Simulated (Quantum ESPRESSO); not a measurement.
# Ga3Sb (I4/mmm) in Quantum ESPRESSO: a series of runs

The runs below take Ga3Sb through single point, equation of state, with LDA.

Everything below comes from runs of Quantum ESPRESSO 7.5. Logs are shortened: lines on timing, memory, paths and dates and some standing lists are left out, and cuts for length are marked.

## 1. Starting point

Symmetry: I4/mmm, No. 139, tetragonal system. Conventional cell: a = 4.318 Å, b = 4.318 Å, c = 9.521 Å, α = 90.00°, β = 90.00°, γ = 90.00°. Sb (site symmetry 4/mmm) has 12 Ga at 3.05 to 3.21 Å as nearest neighbours. Ga (site symmetry 4/mmm) is surrounded by 4 Sb at 3.05 Å and 8 Ga at 3.21 Å. Ga (site symmetry -4m2) is surrounded by 8 Ga at 3.05 to 3.21 Å and 4 Sb at 3.21 Å.

The cell comes from a database or a generator and needn't be the stable form of this composition.

## 2. Single point, LDA, 20.85 Å³/atom

File pw.in:

```
&CONTROL
  calculation = 'scf'
  prefix = 'pwscf'
  outdir = './tmp'
  pseudo_dir = './pseudo'
  tstress = .true.
  disk_io = 'nowf'
/
&SYSTEM
  ibrav = 0
  nat = 4
  ntyp = 2
  ecutwfc = 56
  ecutrho = 448
  nbnd = 48
  occupations = 'smearing'
  smearing = 'fd'
  degauss = 0.00367493
/
&ELECTRONS
  conv_thr = 8d-10
  electron_maxstep = 120
  mixing_beta = 0.5
/
ATOMIC_SPECIES
Sb   121.7600 sb_lda_v1.4.uspp.F.UPF
Ga    69.7230 ga_lda_v1.4.uspp.F.UPF
CELL_PARAMETERS angstrom
  -2.1147295119    2.1147295119    4.6633039972
   2.1147295119   -2.1147295119    4.6633039972
   2.1147295119    2.1147295119   -4.6633039972
ATOMIC_POSITIONS crystal
Sb     0.0000000000    0.0000000000    0.0000000000
Ga     0.5000000000    0.5000000000    0.0000000000
Ga     0.2500000000    0.7500000000    0.5000000000
Ga     0.7500000000    0.2500000000    0.5000000000
K_POINTS automatic
6 6 6 0 0 0
```

Potentials or basis: GBRV 1.5 LDA.

On the command line:

```bash
OMP_NUM_THREADS=1 mpirun -n 2 pw.x -nk 2 -in pw.in > pw.out
```

pw.out:

```text
This program is part of the open-source Quantum ESPRESSO suite
     for quantum simulation of materials; please cite
         "P. Giannozzi et al., J. Phys.:Condens. Matter 21 395502 (2009);
         "P. Giannozzi et al., J. Phys.:Condens. Matter 29 465901 (2017);
         "P. Giannozzi et al., J. Chem. Phys. 152 154105 (2020);
     in publications or presentations arising from this work. More details at

     Message from routine setup:
     using ibrav=0 with symmetry is DISCOURAGED, use correct ibrav instead

     K-points division:     npool     =       2
     Subspace diagonalization in iterative solution of the eigenvalue problem:
     a serial algorithm will be used

     G-vector sticks info
     --------------------
     sticks:   dense  smooth     PW     G-vecs:    dense   smooth      PW
     Sum        3561    1767    599                90035    31785    6185

     Using Slab Decomposition

     bravais-lattice index     =            0
     lattice parameter (alat)  =      10.4689  a.u.
     unit-cell volume          =     562.9372 (a.u.)^3
     number of atoms/cell      =            4
     number of atomic types    =            2
     number of electrons       =        72.00
     number of Kohn-Sham states=           48
     kinetic-energy cutoff     =      56.0000  Ry
     charge density cutoff     =     448.0000  Ry
     scf convergence threshold =      8.0E-10
     mixing beta               =       0.5000
     number of iterations used =            8  plain     mixing
     Exchange-correlation=  SLA  PZ   NOGX NOGC
                           (   1   1   0   0   0   0   0)

     celldm(1)=  10.468906  celldm(2)=   0.000000  celldm(3)=   0.000000
     celldm(4)=   0.000000  celldm(5)=   0.000000  celldm(6)=   0.000000

     crystal axes: (cart. coord. in units of alat)
               a(1) = (  -0.381727   0.381727   0.841766 )
               a(2) = (   0.381727  -0.381727   0.841766 )
               a(3) = (   0.381727   0.381727  -0.841766 )

     reciprocal axes: (cart. coord. in units 2 pi/alat)
               b(1) = ( -0.000000  1.309838  0.593989 )
               b(2) = (  1.309838 -0.000000  0.593989 )
               b(3) = (  1.309838  1.309838  0.000000 )

     PseudoPot. # 1 for Sb read from file:
     sb_lda_v1.4.uspp.F.UPF
     Pseudo is Ultrasoft + core correction, Zval = 15.0
     Generated by new atomic code, or converted to UPF format
     Using radial grid of  891 points,  6 beta functions with:
                l(1) =   0
                l(2) =   0
                l(3) =   1
                l(4) =   1
                l(5) =   2
                l(6) =   2
     Q(r) pseudized with  8 coefficients,  rinner =    1.350   1.350   1.350
                                                       1.350   1.350

     PseudoPot. # 2 for Ga read from file:
     ga_lda_v1.4.uspp.F.UPF
     Pseudo is Ultrasoft + core correction, Zval = 19.0
     Generated by new atomic code, or converted to UPF format
     Using radial grid of  871 points,  6 beta functions with:
                l(1) =   0
                l(2) =   0
                l(3) =   1
                l(4) =   1
                l(5) =   2
                l(6) =   2
     Q(r) pseudized with  8 coefficients,  rinner =    1.250   1.250   1.250
                                                       1.250   1.250

     atomic species   valence    mass     pseudopotential
     Sb               15.00   121.76000     Sb( 1.00)
     Ga               19.00    69.72300     Ga( 1.00)

     16 Sym. Ops., with inversion, found

   Cartesian axes

     site n.     atom                  positions (alat units)
         1        Sb     tau(   1) = (   0.0000000   0.0000000   0.0000000  )
         2        Ga     tau(   2) = (   0.0000000   0.0000000   0.8417658  )
         3        Ga     tau(   3) = (   0.3817266  -0.0000000   0.4208829  )
         4        Ga     tau(   4) = (   0.0000000   0.3817266   0.4208829  )

     number of k points=    30  Fermi-Dirac smearing, width (Ry)=  0.0037
                       cart. coord. in units 2pi/alat
        k(    1) = (   0.0000000   0.0000000   0.0000000), wk =   0.0092593
        k(    2) = (   0.2183064   0.2183064   0.0000000), wk =   0.0370370
        k(    3) = (   0.4366127   0.4366127   0.0000000), wk =   0.0370370
        k(    4) = (  -0.6549191  -0.6549191   0.0000000), wk =   0.0185185
        k(    5) = (   0.2183064  -0.0000000   0.0989982), wk =   0.0740741
        k(    6) = (   0.4366127   0.2183064   0.0989982), wk =   0.1481481
[... 22 lines left out ...]
        k(   29) = (  -1.0915318  -0.2183064  -0.0000000), wk =   0.0370370
        k(   30) = (  -1.3098381  -1.3098381  -0.5939894), wk =   0.0092593

     Dense  grid:    90035 G-vectors     FFT dimensions: (  72,  72,  72)

     Smooth grid:    31785 G-vectors     FFT dimensions: (  50,  50,  50)

     Initial potential from superposition of free atoms

     starting charge      68.0000, renormalised to      72.0000
     Starting wfcs are   45 randomized atomic wfcs +    3 random wfcs

     Self-consistent Calculation

     iteration #  1     ecut=    56.00 Ry     beta= 0.50
     Davidson diagonalization with overlap
     ethr =  1.00E-02,  avg # of iterations =  7.1

     total energy              =   -1404.64409037 Ry
     estimated scf accuracy    <      45.80100381 Ry

     iteration #  2     ecut=    56.00 Ry     beta= 0.50
     Davidson diagonalization with overlap
     ethr =  1.00E-02,  avg # of iterations =  3.0

     total energy              =   -1428.66676818 Ry
     estimated scf accuracy    <      17.20411086 Ry

     iteration #  3     ecut=    56.00 Ry     beta= 0.50
     Davidson diagonalization with overlap
     ethr =  1.00E-02,  avg # of iterations =  2.0

     total energy              =   -1429.52113738 Ry
     estimated scf accuracy    <       2.24627918 Ry

     iteration #  4     ecut=    56.00 Ry     beta= 0.50
     Davidson diagonalization with overlap
     ethr =  3.12E-03,  avg # of iterations =  2.0

     total energy              =   -1429.37774953 Ry
     estimated scf accuracy    <       0.54524059 Ry

     iteration #  5     ecut=    56.00 Ry     beta= 0.50
     Davidson diagonalization with overlap
     ethr =  7.57E-04,  avg # of iterations =  2.0
[... 29 lines left out ...]
     total energy              =   -1429.46361489 Ry
     estimated scf accuracy    <       0.00000271 Ry

     iteration # 10     ecut=    56.00 Ry     beta= 0.50
     Davidson diagonalization with overlap
     ethr =  3.76E-09,  avg # of iterations =  2.7

     total energy              =   -1429.46361581 Ry
     estimated scf accuracy    <       0.00000036 Ry

     iteration # 11     ecut=    56.00 Ry     beta= 0.50
     Davidson diagonalization with overlap
     ethr =  5.03E-10,  avg # of iterations =  2.0

     total energy              =   -1429.46361587 Ry
     estimated scf accuracy    <          5.0E-09 Ry

     iteration # 12     ecut=    56.00 Ry     beta= 0.50
     Davidson diagonalization with overlap
     ethr =  6.93E-12,  avg # of iterations =  4.7

     End of self-consistent calculation

          k = 0.0000 0.0000 0.0000 (  4029 PWs)   bands (ev):

   -82.9981 -82.9902 -82.9902 -82.9707 -82.9705 -82.9670 -82.9670 -82.9652
   -82.9652 -17.9477 -17.9395 -17.9395 -17.9273 -17.9259  -3.9315  -3.8811
    -3.8610  -3.8190  -3.8190  -3.8107  -3.8107  -3.7965  -3.7864  -3.7663
    -3.7026  -3.6854  -3.6854  -3.6676  -3.5918  -0.9262   5.6103   6.9791
     8.0811   9.1899   9.1899   9.2075  10.7115  10.7115  12.0281  12.2736
    15.6637  15.6637  19.1509  19.4148  21.0906  21.2461  21.2461  23.3039

          k = 0.2183 0.2183 0.0000 (  3987 PWs)   bands (ev):

   -82.9981 -82.9902 -82.9902 -82.9707 -82.9705 -82.9670 -82.9665 -82.9657
   -82.9652 -17.9467 -17.9400 -17.9398 -17.9280 -17.9236  -3.9055  -3.8587
    -3.8436  -3.8332  -3.8195  -3.8078  -3.8076  -3.7796  -3.7696  -3.7554
    -3.7204  -3.7147  -3.6913  -3.6859  -3.6272  -0.4904   5.2187   7.1395
     7.3953   7.5437   7.9245   9.0421  11.4337  12.5383  13.3359  14.2127
    14.4631  16.2038  18.0234  18.7955  19.6776  21.3776  21.6524  21.7810

          k = 0.4366 0.4366 0.0000 (  3976 PWs)   bands (ev):

   -82.9981 -82.9902 -82.9902 -82.9706 -82.9706 -82.9671 -82.9666 -82.9656
   -82.9652 -17.9450 -17.9409 -17.9405 -17.9299 -17.9189  -3.9012  -3.8606
    -3.8329  -3.8221  -3.8115  -3.8014  -3.7990  -3.7895  -3.7550  -3.7405
    -3.7271  -3.7242  -3.7135  -3.7077  -3.6471   0.7502   4.3091   6.2403
     6.5765   7.0230   7.1958   8.9897   9.3017  13.8899  14.9055  16.2298
    16.8930  17.3157  17.3694  17.8098  20.8481  21.0891  21.3800  21.6043

          k =-0.6549-0.6549 0.0000 (  3958 PWs)   bands (ev):

   -82.9981 -82.9902 -82.9902 -82.9706 -82.9706 -82.9671 -82.9671 -82.9651
   -82.9651 -17.9442 -17.9413 -17.9408 -17.9311 -17.9166  -3.9178  -3.8562
    -3.8551  -3.8278  -3.8242  -3.8157  -3.8093  -3.7937  -3.7475  -3.7416
    -3.7152  -3.7104  -3.6902  -3.6865  -3.6489   1.8670   4.1712   5.1818
     5.8110   6.0892   6.7550  10.4377  11.0078  11.2982  12.0884  17.8079
    17.8277  19.2762  19.4656  20.1940  20.6419  22.1084  22.1211  22.8037
[... 210 lines left out ...]
   -82.9981 -82.9902 -82.9902 -82.9707 -82.9705 -82.9665 -82.9665 -82.9657
   -82.9657 -17.9463 -17.9408 -17.9393 -17.9282 -17.9223  -3.8804  -3.8630
    -3.8602  -3.8408  -3.8300  -3.8176  -3.7927  -3.7630  -3.7357  -3.7343
    -3.7317  -3.6978  -3.6952  -3.6895  -3.6814   0.7484   2.8954   3.5309
     8.0857   8.9752  10.9172  11.4693  13.3753  13.3761  13.6808  14.0262
    14.6146  15.1315  15.6485  16.8921  17.1096  18.8519  18.9673  22.4382

          k =-1.0915-0.2183-0.0000 (  3976 PWs)   bands (ev):

   -82.9981 -82.9902 -82.9902 -82.9707 -82.9705 -82.9670 -82.9665 -82.9657
   -82.9652 -17.9466 -17.9399 -17.9398 -17.9280 -17.9237  -3.9006  -3.8846
    -3.8828  -3.8718  -3.8312  -3.8146  -3.8049  -3.7601  -3.7354  -3.7196
    -3.7057  -3.7036  -3.6863  -3.6738  -3.6317   0.4635   2.4191   5.3369
     6.0261  10.7245  10.7449  12.3376  12.4416  13.5863  13.6284  13.8046
    14.0679  16.0721  16.1059  17.4152  18.5006  19.4349  19.7664  20.0065

          k =-1.3098-1.3098-0.5940 (  3976 PWs)   bands (ev):

   -82.9981 -82.9902 -82.9902 -82.9707 -82.9705 -82.9670 -82.9670 -82.9652
   -82.9652 -17.9475 -17.9394 -17.9394 -17.9273 -17.9260  -3.9229  -3.9169
    -3.8940  -3.8940  -3.8359  -3.8303  -3.7950  -3.7541  -3.7212  -3.7212
    -3.6900  -3.6900  -3.6699  -3.6669  -3.5918   0.0717   1.9404   7.3066
     7.9629   7.9629   8.6576  13.2474  13.7587  13.7587  15.0238  15.2489
    15.5553  17.0567  17.0567  17.5126  17.7957  17.7958  17.8964  18.3572

     the Fermi energy is    11.0395 ev

!    total energy              =   -1429.46361587 Ry
     estimated scf accuracy    <          4.4E-10 Ry
     smearing contrib. (-TS)   =      -0.00077658 Ry
     internal energy E=F+TS    =   -1429.46283930 Ry

     The total energy is F=E-TS. E is the sum of the following terms:
     one-electron contribution =   -1104.14861064 Ry
     hartree contribution      =     583.91182672 Ry
     xc contribution           =    -186.47787212 Ry
     ewald contribution        =    -722.74818326 Ry

     convergence has been achieved in  12 iterations

     Computing stress (Cartesian axis) and pressure

          total   stress  (Ry/bohr**3)                   (kbar)     P=      -17.37
  -0.00005467   0.00000000   0.00000000           -8.04        0.00        0.00
   0.00000000  -0.00005467   0.00000000            0.00       -8.04        0.00
   0.00000000   0.00000000  -0.00024494            0.00        0.00      -36.03

=------------------------------------------------------------------------------=
   JOB DONE.
=------------------------------------------------------------------------------=
```

Wall time 1.9 min (2 MPI ranks of Arm Neoverse V1, shared host); peak memory 0.54 GiB.

Results:

| Item | Value |
| --- | --- |
| Free energy | -19448.8433 eV |
| Pressure | -1.7 GPa |
| Band gap on the k mesh | none (metal or under the smearing width) |

Caveat: the k mesh is coarse.

## 3. Single point, LDA, 21.30 Å³/atom

pw.in, as its differences from that of step 2:

```diff
@@ -28,5 +28,5 @@
 CELL_PARAMETERS angstrom
-  -2.1147295119    2.1147295119    4.6633039972
-   2.1147295119   -2.1147295119    4.6633039972
-   2.1147295119    2.1147295119   -4.6633039972
+  -2.1296224639    2.1296224639    4.6961452482
+   2.1296224639   -2.1296224639    4.6961452482
+   2.1296224639    2.1296224639   -4.6961452482
 ATOMIC_POSITIONS crystal
```

Potentials or basis: GBRV 1.5 LDA.

On the command line:

```bash
OMP_NUM_THREADS=1 mpirun -n 2 pw.x -nk 2 -in pw.in > pw.out
```

Wall time 2.4 min (2 MPI ranks of Arm Neoverse V1, shared host); peak memory 0.56 GiB.

The run converged. Its results:

```
Free energy            : -19448.8187 eV
Pressure               : -2.8 GPa
Band gap on the k mesh : none (metal or under the smearing width)
```

Caveat: the k mesh is coarse.

## 4. Single point, LDA, 21.74 Å³/atom

pw.in, as its differences from that of step 3:

```diff
@@ -28,5 +28,5 @@
 CELL_PARAMETERS angstrom
-  -2.1296224639    2.1296224639    4.6961452482
-   2.1296224639   -2.1296224639    4.6961452482
-   2.1296224639    2.1296224639   -4.6961452482
+  -2.1443099795    2.1443099795    4.7285334803
+   2.1443099795   -2.1443099795    4.7285334803
+   2.1443099795    2.1443099795   -4.7285334803
 ATOMIC_POSITIONS crystal
```

On the command line:

```bash
OMP_NUM_THREADS=1 mpirun -n 2 pw.x -nk 2 -in pw.in > pw.out
```

It took 2.6 min on 2 MPI ranks of Arm Neoverse V1, shared host; peak memory 0.56 GiB.

It converged, with:

```
Free energy            : -19448.7832 eV
Pressure               : -3.7 GPa
Band gap on the k mesh : none (metal or under the smearing width)
```

Caveat: the k mesh is coarse.

## 5. Single point, LDA, 22.19 Å³/atom

pw.in, as its differences from that of step 4:

```diff
@@ -28,5 +28,5 @@
 CELL_PARAMETERS angstrom
-  -2.1443099795    2.1443099795    4.7285334803
-   2.1443099795   -2.1443099795    4.7285334803
-   2.1443099795    2.1443099795   -4.7285334803
+  -2.1587990000    2.1587990000    4.7604840000
+   2.1587990000   -2.1587990000    4.7604840000
+   2.1587990000    2.1587990000   -4.7604840000
 ATOMIC_POSITIONS crystal
```

On the command line:

```bash
OMP_NUM_THREADS=1 mpirun -n 2 pw.x -nk 2 -in pw.in > pw.out
```

Run time: 2.2 min. Hardware: 2 MPI ranks of Arm Neoverse V1, shared host; peak memory 0.58 GiB.

It converged, with:

| Quantity | Value |
| --- | --- |
| Free energy | -19448.7382 eV |
| Pressure | -4.6 GPa |
| Band gap on the k mesh | none (metal or under the smearing width) |

Caveat: the k mesh is coarse.

## 6. Single point, LDA, 22.63 Å³/atom

pw.in, as its differences from that of step 5:

```diff
@@ -28,5 +28,5 @@
 CELL_PARAMETERS angstrom
-  -2.1587990000    2.1587990000    4.7604840000
-   2.1587990000   -2.1587990000    4.7604840000
-   2.1587990000    2.1587990000   -4.7604840000
+  -2.1730960988    2.1730960988    4.7920113029
+   2.1730960988   -2.1730960988    4.7920113029
+   2.1730960988    2.1730960988   -4.7920113029
 ATOMIC_POSITIONS crystal
```

Potentials or basis: GBRV 1.5 LDA.

On the command line:

```bash
OMP_NUM_THREADS=1 mpirun -n 2 pw.x -nk 2 -in pw.in > pw.out
```

It took 2.5 min on 2 MPI ranks of Arm Neoverse V1, shared host; peak memory 0.58 GiB.

The run converged. Its results:

```
Free energy            : -19448.6848 eV
Pressure               : -5.2 GPa
Band gap on the k mesh : none (metal or under the smearing width)
```

Caveat: the k mesh is coarse.

## 7. Single point, LDA, 23.07 Å³/atom

pw.in, as its differences from that of step 6:

```diff
@@ -28,5 +28,5 @@
 CELL_PARAMETERS angstrom
-  -2.1730960988    2.1730960988    4.7920113029
-   2.1730960988   -2.1730960988    4.7920113029
-   2.1730960988    2.1730960988   -4.7920113029
+  -2.1872075078    2.1872075078    4.8231291313
+   2.1872075078   -2.1872075078    4.8231291313
+   2.1872075078    2.1872075078   -4.8231291313
 ATOMIC_POSITIONS crystal
```

On the command line:

```bash
OMP_NUM_THREADS=1 mpirun -n 2 pw.x -nk 2 -in pw.in > pw.out
```

Run time: 2.4 min. Hardware: 2 MPI ranks of Arm Neoverse V1, shared host; peak memory 0.6 GiB.

Results (log left out):

```yaml
Free_energy: -19448.6241 eV
Pressure: -5.9 GPa
Band_gap_on_the_k_mesh: none (metal or under the smearing width)
```

Caveat: the k mesh is coarse.

## 8. Single point, LDA, 23.52 Å³/atom

pw.in, as its differences from that of step 7:

```diff
@@ -28,5 +28,5 @@
 CELL_PARAMETERS angstrom
-  -2.1872075078    2.1872075078    4.8231291313
-   2.1872075078   -2.1872075078    4.8231291313
-   2.1872075078    2.1872075078   -4.8231291313
+  -2.2011391414    2.2011391414    4.8538505273
+   2.2011391414   -2.2011391414    4.8538505273
+   2.2011391414    2.2011391414   -4.8538505273
 ATOMIC_POSITIONS crystal
```

On the command line:

```bash
OMP_NUM_THREADS=1 mpirun -n 2 pw.x -nk 2 -in pw.in > pw.out
```

It took 2.5 min on 2 MPI ranks of Arm Neoverse V1, shared host; peak memory 0.6 GiB.

The run converged. Its results:

```
Free energy            : -19448.5569 eV
Pressure               : -6.4 GPa
Band gap on the k mesh : none (metal or under the smearing width)
```

Caveat: the k mesh is coarse.

## 9. Equation of state, LDA

Potentials or basis: GBRV 1.5 LDA.

This step only gathers the single runs of the series.

Results:

```yaml
Equilibrium_volume: "20.24 Å³/atom (rough: see the caveat)"
Bulk_modulus_at_fixed_shape_and_positions: 61 GPa (rough)
```

Energy against volume, from the lowest point:
| volume (Å³/atom) | energy (meV/atom) |
| --- | --- |
| 20.855 | 0.00 |
| 21.298 | 6.16 |
| 21.742 | 15.02 |
| 22.186 | 26.27 |
| 22.630 | 39.62 |
| 23.073 | 54.81 |
| 23.517 | 71.59 |

Caveat: the k mesh is coarse; the minimum lies near or beyond the end of the volumes run; the cell was scaled at fixed shape and fractional positions, which overstates the stiffness of a crystal with free parameters, most of all of layers and chains. The run has no spin-orbit coupling, so splittings on Sb are missing.
